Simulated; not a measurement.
# Sm2ZnTe3: one candidate of a structure search, part 3 of 4

Where does this trial cell of Sm2ZnTe3 go when cell and atoms are let free, and does the end survive a random kick?

DFT PBE, scalar-relativistic, plane waves, PAW; 4f electrons in the core of a trivalent norm-conserving potential. The steps go on from the part before.

**4. The same system, input altered**

Contents of input.yaml:

```yaml
crystal:
  lattice:
    - [3.9309646186, 2.269543482, 3.7406745933]
    - [-3.9309646186, 2.269543482, 3.7406745933]
    - [0.0, -4.5390869602, 3.7406745956]
  atoms:
    - { symbol: Sm, position: [0.6608622252, 0.6608622252, 0.6608622252] }
    - { symbol: Sm, position: [0.3391377748, 0.3391377748, 0.3391377748] }
    - { symbol: Zn, position: [0.0, 0.0, 0.0] }
    - { symbol: Te, position: [0.0, 0.5, 0.0] }
    - { symbol: Te, position: [0.5, 0.0, 0.0] }
    - { symbol: Te, position: [0.0, 0.0, 0.5] }
basis:
  ecutwfc: 690
kpoints:
  mp_grid: { grid: [1, 1, 1] }
hamiltonian:
  xc: pbe
  pseudopotentials:
    kind: paw
    paw: { Sm: "pseudopotentials/pbe/nc/lanthanide_3plus/Sm.nc.paw" }
scf:
  occupations: { method: gaussian, width: 0.1 }
  max_iter: 60
output:
  forces: true
  eigenvalues: true
  stress: true
```

On the command line:

```
$ dft run input.yaml --threads 1 --pin off --max-ram 2560MiB --backend cpu --events-out ev --progress --plain --runs-dir out
```

Log, shortened:

```text
Warning: RAYON_NUM_THREADS=1 ignored (pool sized by the plan → 1); use --threads N
Sm: read from a norm-conserving record beside PAW files; such a site has no one-centre terms, and under a hybrid no exact exchange with its core (scaled_semilocal), whatever hamiltonian.pseudopotentials.frozen_core_exchange says
[...]
Pseudopotentials: kind: paw
Pseudopotential: Sm, nc, valence charge 11, recommended cutoff 680.284656 eV (normal), <dir>
[...]
  atom   2  Sm     0.00000000    -0.00000000    -0.84716069
  atom   3  Zn     0.00000000     0.00000000     0.00000000
  atom   4  Te     0.00000000    -0.00000000     0.00000000
  atom   5  Te    -0.00000000     0.00000000     0.00000000
  atom   6  Te     0.00000000     0.00000000     0.00000000
[...]
--- Stress (GPa, compression-positive) ---
        3.954170       0.000000      -0.000000
       -0.000000       3.954170      -0.000000
        0.000000      -0.000000      -3.806202
  P = ⅓ Tr σ = 1.3674 GPa (13.674 kbar)
--- Band table (eV) ---
[...]
```

Run time: 3 s. Hardware: 1 thread of Arm Neoverse V1, shared host; peak memory 0.41 GiB.

**5. A look at that input**

The program finished normally, with warnings (mixed paw set). Convergence says nothing about whether the input makes sense.

In the input, kpoints.mp_grid.grid is [1, 1, 1]. One k-point can't sample the Brillouin zone of so small a cell.

To undo it: set kpoints.mp_grid.grid to [6, 6, 6].

```tsv
run	ending	energy change	pressure (GPa)	gap (eV)	force (eV/Å)	cycles	time
step 3	converged	0	0.0	0.00	0.00	-	12 min
altered	converged	+361.6 meV/atom	1.4	0.10	0.85	12	3 s
```

Changing the k-point mesh moves the energy by +361.6 meV/atom, and the pressure goes from 0.0 to 1.4 GPa, the mesh shows a spacing of 0.10 eV at the Fermi level, which on a coarse mesh need not be a gap and the largest force goes from 0.00 to 0.85 eV/Å. Sampling errors of the energy have no fixed sign. A gap read on a mesh depends on which points the mesh holds, and a coarse mesh shifts the density too.

**6. Relaxation repeated from the relaxed cell**

Contents of input.yaml:

```yaml
crystal:
  lattice:
    - [3.9309646186, 2.269543482, 3.7406745933]
    - [-3.9309646186, 2.269543482, 3.7406745933]
    - [0.0, -4.5390869602, 3.7406745956]
  atoms:
    - { symbol: Sm, position: [0.6608622252, 0.6608622252, 0.6608622252] }
    - { symbol: Sm, position: [0.3391377748, 0.3391377748, 0.3391377748] }
    - { symbol: Zn, position: [0.0, 0.0, 0.0] }
    - { symbol: Te, position: [0.0, 0.5, 0.0] }
    - { symbol: Te, position: [0.5, 0.0, 0.0] }
    - { symbol: Te, position: [0.0, 0.0, 0.5] }
basis:
  ecutwfc: 690
kpoints:
  mp_grid: { grid: [6, 6, 6] }
hamiltonian:
  xc: pbe
  pseudopotentials:
    kind: paw
    paw: { Sm: "pseudopotentials/pbe/nc/lanthanide_3plus/Sm.nc.paw" }
scf:
  occupations: { method: gaussian, width: 0.1 }
output:
  forces: true
  stress: true
  eigenvalues: true
  write_density: true
  write_potential: true
  elf: true
  volumetric_format: npy
relax:
  adjacent_minimum: "off"
  f_tol: 0.01
  max_steps: 80
  cell: { stress_tol: 0.05 }
```

On the command line:

```
$ dft run input.yaml --threads 1 --pin off --max-ram 2560MiB --backend cpu --events-out ev --progress --plain --runs-dir out
```

Log:

```text
Warning: RAYON_NUM_THREADS=1 ignored (pool sized by the plan → 1); use --threads N
Sm: read from a norm-conserving record beside PAW files; such a site has no one-centre terms, and under a hybrid no exact exchange with its core (scaled_semilocal), whatever hamiltonian.pseudopotentials.frozen_core_exchange says
[... 10 set-up lines as earlier in the session ...]
Crystal: 6 atoms, lattice volume = 200.234 Å³
Basis set: ecut = 690 eV, 8249 PW (Γ), exchange–correlation on 108×108×108 points (8 copies of the dense FFT grid, shifted against one another)
Bands: 50, of which v1, the nominal top of the filled ones, is band 41 counted from 1 (40 counted from 0)
[... 1 set-up line as earlier in the session ...]
Space group: R-3m (ITA 166), of the structure as read, at distance tolerance 5.9e-5 Å
k-points: 32 of 216
[... 6 set-up lines as earlier in the session ...]
Initial density: superposition of atomic densities (chi_scale 0.1, normalization cell, long waves kept (reshape's long-wave potential 0.01 eV rms))
[... 2 set-up lines as earlier in the session ...]
SCF iter   1: F=—  HF=-26444.654924 eV  |F-HF|=—  |Δ(HF+E_count)|=         —  Δρ=4.33e-2  dr2=1.35e1  ethr=3.10e-3  ⟨swp⟩=7.2  Hψ=6980  notcnv=0
preconditioner: auto → Kerker (q_TF=auto, 2.351 Å⁻¹)  [metal: Δε(μ)=0.019 eV  Ē_g=6.018 eV  σ=0.100 eV  W_gap=0.11  n_scr=44 (ndim 8)  ℏωp=15.7 eV  f_vac=0.000  D(μ)=4.61/eV (n_scr^D=26)]
SCF iter   2: F=—  HF=-26442.680086 eV  |F-HF|=—  |Δ(HF+E_count)|=    1.97e0  Δρ=1.94e-2  dr2=2.07e0  ethr=3.10e-3  ⟨swp⟩=3.1  Hψ=2655  notcnv=0  defer=56
SCF iter   3: F=—  HF=-26442.283777 eV  |F-HF|=—  |Δ(HF+E_count)|=   3.96e-1  Δρ=7.00e-3  dr2=1.99e-1  ethr=2.52e-3  ⟨swp⟩=3.0  Hψ=2603  notcnv=0  defer=62
SCF iter   4: F=—  HF=-26442.262835 eV  |F-HF|=—  |Δ(HF+E_count)|=   2.09e-2  Δρ=4.77e-3  dr2=4.10e-2  ethr=2.42e-4  ⟨swp⟩=2.3  Hψ=2389  notcnv=0  defer=67
SCF iter   5: F=—  HF=-26442.246317 eV  |F-HF|=—  |Δ(HF+E_count)|=   1.65e-2  Δρ=1.61e-3  dr2=1.19e-2  ethr=5.01e-5  ⟨swp⟩=2.1  Hψ=2464  notcnv=0  defer=62
SCF iter   6: F=—  HF=-26442.247109 eV  |F-HF|=—  |Δ(HF+E_count)|=   7.92e-4  Δρ=5.59e-4  dr2=1.24e-3  ethr=1.45e-5  ⟨swp⟩=2.0  Hψ=2278  notcnv=0  defer=62
SCF iter   7: F=—  HF=-26442.247190 eV  |F-HF|=—  |Δ(HF+E_count)|=   8.12e-5  Δρ=2.22e-4  dr2=2.19e-4  ethr=1.51e-6  ⟨swp⟩=2.0  Hψ=2288  notcnv=0  defer=62
SCF iter   8: F=—  HF=-26442.247177 eV  |F-HF|=—  |Δ(HF+E_count)|=   1.29e-5  Δρ=8.00e-5  dr2=1.96e-5  ethr=2.67e-7  ⟨swp⟩=2.0  Hψ=1965  notcnv=0  defer=62
SCF iter   9: F=—  HF=-26442.246945 eV  |F-HF|=—  |Δ(HF+E_count)|=   2.32e-4  Δρ=2.09e-5  dr2=1.97e-6  ethr=2.39e-8  ⟨swp⟩=2.0  Hψ=2194  notcnv=0  defer=62
SCF iter  10: F=—  HF=-26442.246945 eV  |F-HF|=—  |Δ(HF+E_count)|=   1.67e-7  Δρ=5.75e-6  dr2=1.10e-7  ethr=2.40e-9  ⟨swp⟩=2.1  Hψ=2297  notcnv=0  defer=62
SCF iter  11: F=-26442.246945 eV  HF=-26442.246945 eV  |F-HF|=1.04e-9  |Δ(HF+E_count)|=   1.28e-8  Δρ=1.31e-6  dr2=4.85e-9  ethr=1.22e-10  ⟨swp⟩=18.8  Hψ=13944  notcnv=0
SCF 1 converged in 11 iterations: F = -26442.246945 eV  dr2 = 4.85e-9
relax step   1: F+E_penalty+E_count = -26442.24694533 eV  Δ(F+E_penalty+E_count) = +0.000e0 eV  max|allowed force component| = 2.454e-3 eV/Å  Δτ_max = 0.0000 Å  P = +0.004 GPa  Ω = 200.234 Å³  (11 SCF iters, dr2 threshold 1.00e-7 eV, accepted)
[... 1 set-up line as earlier in the session ...]
Initial wavefunctions: pseudopotential atomic-orbital guess (no wavefunctions were taken with the density)
iter 1 solved again at ethr=2.43e-7 eV; its pass at ethr=3.10e-3 eV (dr2=1.99e-4 eV) is discarded
SCF iter   1: F=—  HF=-26442.247179 eV  |F-HF|=—  |Δ(HF+E_count)|=         —  Δρ=2.13e-6  dr2=8.87e-9  ethr=2.43e-7  ⟨swp⟩=4.1  Hψ=11302  notcnv=0
eigensolver tolerance schedule: the retry pair's looser diagonalisation over-reported the residual by 22436.25 of it (diagonalisation noise at an unbounded share of the residual, at the tolerance the schedule requests for it); recorded, not acted on — ethr = c·dr2/N_el stays at c = 1.0e-1
preconditioner: auto → Kerker (q_TF=auto, 2.351 Å⁻¹)  [metal: Δε(μ)=0.019 eV  Ē_g=6.968 eV  σ=0.100 eV  W_gap=0.11  n_scr=44 (ndim 8)  ℏωp=15.7 eV  f_vac=0.000  D(μ)=5.25/eV (n_scr^D=32)]
SCF iter   2: F=—  HF=-26442.246945 eV  |F-HF|=—  |Δ(HF+E_count)|=   2.34e-4  Δρ=1.62e-6  dr2=4.31e-9  ethr=1.08e-11  ⟨swp⟩=4.6  Hψ=4984  notcnv=0
SCF iter   3: F=—  HF=-26442.246945 eV  |F-HF|=—  |Δ(HF+E_count)|=  3.93e-10  Δρ=9.55e-7  dr2=2.08e-9  ethr=5.26e-12  ⟨swp⟩=2.8  Hψ=2674  notcnv=0
SCF iter   4: F=—  HF=-26442.246945 eV  |F-HF|=—  |Δ(HF+E_count)|=  9.97e-10  Δρ=6.87e-7  dr2=8.30e-10  ethr=2.53e-12  ⟨swp⟩=2.0  Hψ=2857  notcnv=0
SCF iter   5: F=—  HF=-26442.246945 eV  |F-HF|=—  |Δ(HF+E_count)|=  2.66e-10  Δρ=4.12e-7  dr2=2.55e-10  ethr=1.01e-12  ⟨swp⟩=2.0  Hψ=2035  notcnv=0
SCF iter   6: F=—  HF=-26442.246945 eV  |F-HF|=—  |Δ(HF+E_count)|=  8.37e-11  Δρ=1.79e-7  dr2=6.27e-11  ethr=1.00e-12  ⟨swp⟩=2.7  Hψ=2862  notcnv=0
SCF iter   7: F=-26442.246945 eV  HF=-26442.246945 eV  |F-HF|=1.46e-11  |Δ(HF+E_count)|=  3.64e-12  Δρ=4.14e-8  dr2=7.05e-12  ethr=1.00e-12  ⟨swp⟩=8.2  Hψ=8819  notcnv=0
SCF 2 converged in 7 iterations: F = -26442.246945 eV  dr2 = 7.05e-12
relax step   2: F+E_penalty+E_count = -26442.24694533 eV  Δ(F+E_penalty+E_count) = -1.353e-9 eV  max|allowed force component| = 2.469e-3 eV/Å  Δτ_max = 0.0000 Å  P = +0.004 GPa  Ω = 200.234 Å³  stress off target by 8.53e-3 GPa  SCF on the basis re-selected at this cell (its energy is not comparable with the rows above)  (7 SCF iters)
basis re-selected at this cell: Δ(F+E_penalty+E_count) = -1.353e-9 eV, ΔP = +0.000 GPa vs the last step (what re-selecting the basis moved, of the pressure what is left beyond the Pulay correction that the steps carried, after the strain that the cell walked since its last selection, with what the two solves' SCF thresholds leave and, on support functions, any second-order correction that the steps lacked; it is no measure of the basis error at this ecutwfc). This SCF's stress stands 8.53e-3 GPa from its target on what of the cell is left free (relax.cell.stress_tol is 5.00e-2 GPa) and its largest allowed force component is 2.47e-3 eV/Å (relax.f_tol is 1.00e-2 eV/Å): within both
SCF converged after 7 iterations
Free energy (F): -26442.246945 eV
Harris-Foulkes:  -26442.246945 eV  (|F-HF|=1.46e-11)
Internal energy: -26442.220673 eV  (E = F + TS)
E sigma→0 (E₀):  -26442.233809 eV
Entropy (-TS):   -0.026272 eV (-4.379 meV/atom)
Fermi energy:    9.112590 eV
--- Per-component energies (eV) ---
  E_band       = -992.438229
  E_kinetic    = 1188.475721
  E_local      = -7485.405606  (includes V_loc(G=0)·N_el)
  E_nonlocal   = -249.537096
  E_hartree    = 3915.118943
  E_xc         = -1051.626623
  E_vxc        = -735.767923  (∫ρ·V_xc dr)
  E_paw        = -15816.937331  (= ΣΔE_a)
  E_vpaw       = -1540.441417  (= ΣTr[D̂ρ^β])
  E_aug_tail   = 0.000160  (compensation charges beyond the density's cutoff)
  E_ewald      = -6942.308840
  E_smearing   = -0.026272  (= −TS)
  E_closure    = -0.000000  (closes the sum)
  Σ components = -26442.246945   (vs F -26442.246945, Δ=0.00e0)
--- Forces (eV/Å), atoms counted from 1 ---
  atom   1  Sm    -0.00000000     0.00000000     0.00246860
  atom   2  Sm    -0.00000000    -0.00000000    -0.00246860
  atom   3  Zn    -0.00000000     0.00000000     0.00000000
  atom   4  Te     0.00000000     0.00000000     0.00000000
  atom   5  Te     0.00000000     0.00000000     0.00000000
  atom   6  Te    -0.00000000     0.00000000     0.00000000
  max |Σ_I F_I| component: 3.47e-18 eV/Å
--- Stress (GPa, compression-positive) ---
        0.008534       0.000000       0.000000
        0.000000       0.008534      -0.000000
       -0.000000      -0.000000      -0.005772
  P = ⅓ Tr σ = 0.0038 GPa (0.038 kbar)
--- Band table (eV; the first three rows and the last of 32) ---
  k-point 0: bands = ["-33.2870", "-33.2681", "-27.9130", "-27.9120", "-27.9120", "-27.8992", "-27.8992", "-27.8954", "-27.8954", "-27.8901", "-27.8901", "-27.8741", "-27.8741", "-27.8732", "-27.8613", "-27.8613", "-27.8585", "-12.7286", "-12.7286", "-12.7204", "-12.7204", "-12.6873", "-12.4642", "-3.0278", "-1.8690", "-1.8690", "1.8876", "1.9043", "1.9043", "2.0048", "2.0048", "4.2414", "4.7453", "4.7453", "5.5961", "5.5961", "6.8976", "6.9169", "7.7894", "7.8202", "7.8202", "8.7641", "8.8645", "9.0682", "9.0682", "11.3696", "11.3696", "11.6006", "11.6006", "11.8979"]
  k-point 1: bands = ["-33.2866", "-33.2685", "-27.9129", "-27.9120", "-27.9120", "-27.8992", "-27.8989", "-27.8956", "-27.8951", "-27.8905", "-27.8902", "-27.8741", "-27.8740", "-27.8732", "-27.8613", "-27.8611", "-27.8586", "-12.7354", "-12.7286", "-12.7201", "-12.7148", "-12.6874", "-12.4648", "-2.9587", "-1.9299", "-1.8773", "1.8832", "1.9007", "1.9032", "1.9372", "2.0041", "4.3112", "4.7388", "4.8422", "5.6192", "5.6570", "6.4278", "7.0672", "7.3973", "7.6480", "7.8283", "8.9946", "9.1174", "9.5301", "9.5305", "11.0743", "11.2484", "11.3307", "11.7151", "11.7271"]
  k-point 2: bands = ["-33.2857", "-33.2694", "-27.9128", "-27.9122", "-27.9120", "-27.8991", "-27.8982", "-27.8962", "-27.8943", "-27.8914", "-27.8903", "-27.8741", "-27.8739", "-27.8734", "-27.8613", "-27.8607", "-27.8591", "-12.7431", "-12.7285", "-12.7195", "-12.7094", "-12.6878", "-12.4659", "-2.7790", "-2.0960", "-1.8937", "1.8064", "1.8827", "1.8937", "1.9020", "2.0028", "4.5055", "4.7968", "5.0765", "5.6560", "5.7341", "5.8299", "6.7446", "6.8260", "7.3771", "8.7500", "9.2801", "9.3807", "10.1524", "10.2936", "10.6500", "10.9077", "11.2050", "11.3987", "11.5876"]
  k-point 31: bands = ["-33.2851", "-33.2699", "-27.9124", "-27.9124", "-27.9121", "-27.8986", "-27.8986", "-27.8961", "-27.8947", "-27.8907", "-27.8907", "-27.8740", "-27.8740", "-27.8732", "-27.8610", "-27.8610", "-27.8589", "-12.7523", "-12.7523", "-12.7006", "-12.7006", "-12.7004", "-12.4595", "-2.3562", "-2.0647", "-2.0647", "1.7341", "1.7341", "1.8129", "1.8759", "1.8759", "2.5066", "4.6207", "5.3304", "5.3304", "6.6295", "6.6295", "8.1210", "8.1210", "8.2546", "8.5399", "9.9124", "9.9124", "9.9861", "10.3447", "10.3447", "10.4722", "11.1941", "11.1941", "11.9685"]
--- Relaxed structure (1 steps of the walk, 1 accepted, 1 SCFs on fresh bases) ---
  F+E_penalty+E_count = -26442.24694533 eV   max|allowed force component| = 2.469e-3 eV/Å   (the final SCF, on the basis selected at the relaxed cell)
  cell:  # Å, volume = 200.2345 Å³
    - [3.9309646186084253, 2.2695434819936144, 3.740674593299077]
    - [-3.9309646186084253, 2.2695434819936144, 3.740674593299077]
    - [0.0, -4.539086960191793, 3.740674595601846]
  atoms:
    - { symbol: Sm, position: [0.6608622252, 0.6608622252, 0.6608622252] }
    - { symbol: Sm, position: [0.3391377747999999, 0.3391377747999999, 0.33913777479999996] }
    - { symbol: Zn, position: [0.0, 0.0, 0.0] }
    - { symbol: Te, position: [-2.7755575615628914e-17, 0.49999999999999994, -2.7755575615628914e-17] }
    - { symbol: Te, position: [0.49999999999999994, -2.7755575615628914e-17, -2.7755575615628914e-17] }
    - { symbol: Te, position: [0.0, 0.0, 0.5] }
```

Run time: 2 min. Hardware: 1 thread of Arm Neoverse V1, shared host; peak memory 0.82 GiB.

The steps of the relaxation:

| step | E - E(step 1) (eV/cell) | largest force component (eV/Å) | pressure (GPa) | volume (Å³) |
| --- | --- | --- | --- | --- |
| 1 | 0.0000 | 0.0025 | 0.00 | 200.23 |
| 2 | 0.0000 | 0.0025 | 0.00 | 200.23 |

Step 1 is the start. Step 2 repeats the geometry before it on a plane-wave basis chosen anew for that cell, so its energy need not be comparable with the rows above.

Lengths and angles in the start's conventional setting:

|  | before | after | change |
| --- | --- | --- | --- |
| a (Å) | 7.862 | 7.862 | 0.0 % |
| b (Å) | 7.862 | 7.862 | 0.0 % |
| c (Å) | 11.222 | 11.222 | 0.0 % |
| volume (Å³/atom) | 33.37 | 33.37 | 0.0 % |
| shortest distance (Å) | 2.941 | 2.941 | 0.0 % |
| space group (0.01 Å) | R-3m | R-3m | same |

Forces and stress were held to the start's 12 operations: a distortion of lower symmetry was not tested.

The maps below are laid out on this run's own conventional cell (a, b, c = 7.862, 7.862, 11.222 Å).

Density in a lattice plane of the grid's cell (edges 7.86 and 11.22 Å, at 0.000 of the third edge), which holds Sm and Zn and Te.

Values in e/Å³, 12 rows by 8 columns:
```
 0.41  0.16  0.16  0.09  0.04  0.09  0.16  0.16
 0.09  0.18  0.40  0.15  0.04  0.15  0.40  0.18
 0.79  0.20  0.19  0.08  0.03  0.08  0.19  0.20
 0.24  0.71  0.05  0.05  0.07  0.05  0.05  0.71
 1.28  0.16  0.04  0.23  0.76  0.23  0.04  0.16
 0.15  0.07  0.06  0.60 17.58  0.60  0.06  0.07
 1.28  0.16  0.04  0.23  0.76  0.23  0.04  0.16
 0.24  0.71  0.05  0.05  0.07  0.05  0.05  0.71
 0.79  0.20  0.19  0.08  0.03  0.08  0.19  0.20
 0.09  0.18  0.40  0.15  0.04  0.15  0.40  0.18
 0.41  0.16  0.16  0.09  0.04  0.09  0.16  0.16
45.94  0.31  0.06  0.04  0.03  0.04  0.06  0.31
```
Columns run along the first of these edges and rows up along the second, over one cell in 8 and 12 even steps from the bottom left corner. Atoms in the plane (fractional): Sm at (1.00, 0.66), Sm at (1.00, 0.34), Zn at (0.00, 0.00), Te at (0.50, 0.50).

ELF in the same plane.

Values, 12 rows by 8 columns:
```
0.19 0.27 0.58 0.53 0.12 0.53 0.58 0.27
0.11 0.48 0.60 0.69 0.09 0.69 0.60 0.48
0.65 0.17 0.72 0.42 0.04 0.42 0.72 0.17
0.02 0.71 0.13 0.12 0.28 0.12 0.13 0.71
0.78 0.19 0.15 0.69 0.50 0.69 0.15 0.19
0.68 0.45 0.33 0.54 0.18 0.54 0.33 0.45
0.78 0.19 0.15 0.69 0.50 0.69 0.15 0.19
0.02 0.71 0.13 0.12 0.28 0.12 0.13 0.71
0.65 0.17 0.72 0.42 0.04 0.42 0.72 0.17
0.11 0.48 0.60 0.69 0.09 0.69 0.60 0.48
0.19 0.27 0.58 0.53 0.12 0.53 0.58 0.27
0.00 0.19 0.10 0.11 0.10 0.11 0.10 0.19
```
Columns run along the first of these edges and rows up along the second, over one cell in 8 and 12 even steps from the bottom left corner. Atoms in the plane (fractional): Sm at (1.00, 0.66), Sm at (1.00, 0.34), Zn at (0.00, 0.00), Te at (0.50, 0.50).

Both are smooth fields of the valence electrons: close to the nuclei they are not physical.

Outside the cores ELF peaks at 0.74 beside Te, off the lines to its neighbours, 1.4 Å from Te; 0.68 between the atoms, 1.8 Å from Sm; 0.61 on the Te–Zn line, 1.3 Å from Te.

**7. Kick test: the unmoved cell on a coarse mesh**

Contents of input.yaml:

```yaml
crystal:
  lattice:
    - [3.9309646186, 2.269543482, 3.7406745933]
    - [-3.9309646186, 2.269543482, 3.7406745933]
    - [0.0, -9.0781739204, 7.4813491912]
  atoms:
    - { symbol: Sm, position: [0.6608622252, 0.6608622252, 0.3304311126] }
    - { symbol: Sm, position: [0.6608622252, 0.6608622252, 0.8304311126] }
    - { symbol: Sm, position: [0.3391377748, 0.3391377748, 0.1695688874] }
    - { symbol: Sm, position: [0.3391377748, 0.3391377748, 0.6695688874] }
    - { symbol: Zn, position: [0.0, 0.0, 0.0] }
    - { symbol: Zn, position: [0.0, 0.0, 0.5] }
    - { symbol: Te, position: [0.0, 0.5, 0.5] }
    - { symbol: Te, position: [0.0, 0.5, 0.0] }
    - { symbol: Te, position: [0.5, 0.0, 0.5] }
    - { symbol: Te, position: [0.5, 1.0, 0.0] }
    - { symbol: Te, position: [0.0, 0.0, 0.25] }
    - { symbol: Te, position: [0.0, 0.0, 0.75] }
basis:
  ecutwfc: 690
kpoints:
  mp_grid: { grid: [4, 4, 2] }
hamiltonian:
  xc: pbe
  pseudopotentials:
    kind: paw
    paw: { Sm: "pseudopotentials/pbe/nc/lanthanide_3plus/Sm.nc.paw" }
scf:
  occupations: { method: gaussian, width: 0.2 }
  lower_state_search: "off"
output:
  forces: true
  stress: true
  eigenvalues: true
```

On the command line:

```
$ dft run input.yaml --threads 1 --pin off --max-ram 2560MiB --backend cpu --events-out ev --progress --plain --runs-dir out
```

Log, shortened:

```text
Warning: RAYON_NUM_THREADS=1 ignored (pool sized by the plan → 1); use --threads N
Sm: read from a norm-conserving record beside PAW files; such a site has no one-centre terms, and under a hybrid no exact exchange with its core (scaled_semilocal), whatever hamiltonian.pseudopotentials.frozen_core_exchange says
[...]
[... 2 set-up lines as earlier in the session ...]
[...]
  atom   5  Zn     0.00000000     0.00000000    -0.00000000
  atom   6  Zn     0.00000000     0.00000000    -0.00000000
  atom   7  Te     0.00000000     0.00000000     0.00000000
  atom   8  Te     0.00000000    -0.00000000     0.00000000
[...]
--- Stress (GPa, compression-positive) ---
        0.033337      -0.000000       0.000000
       -0.000000       0.033334      -0.000001
        0.000000      -0.000001       0.099097
  P = ⅓ Tr σ = 0.0553 GPa (0.553 kbar)
--- Band table (eV; the first three rows and the last of 14) ---
[...]
```

It took 85 s on 1 thread of Arm Neoverse V1, shared host; peak memory 1.3 GiB.

The cell holds 12 atoms, 2 times the relaxed one.

(Part 3 of 4 ends here.)
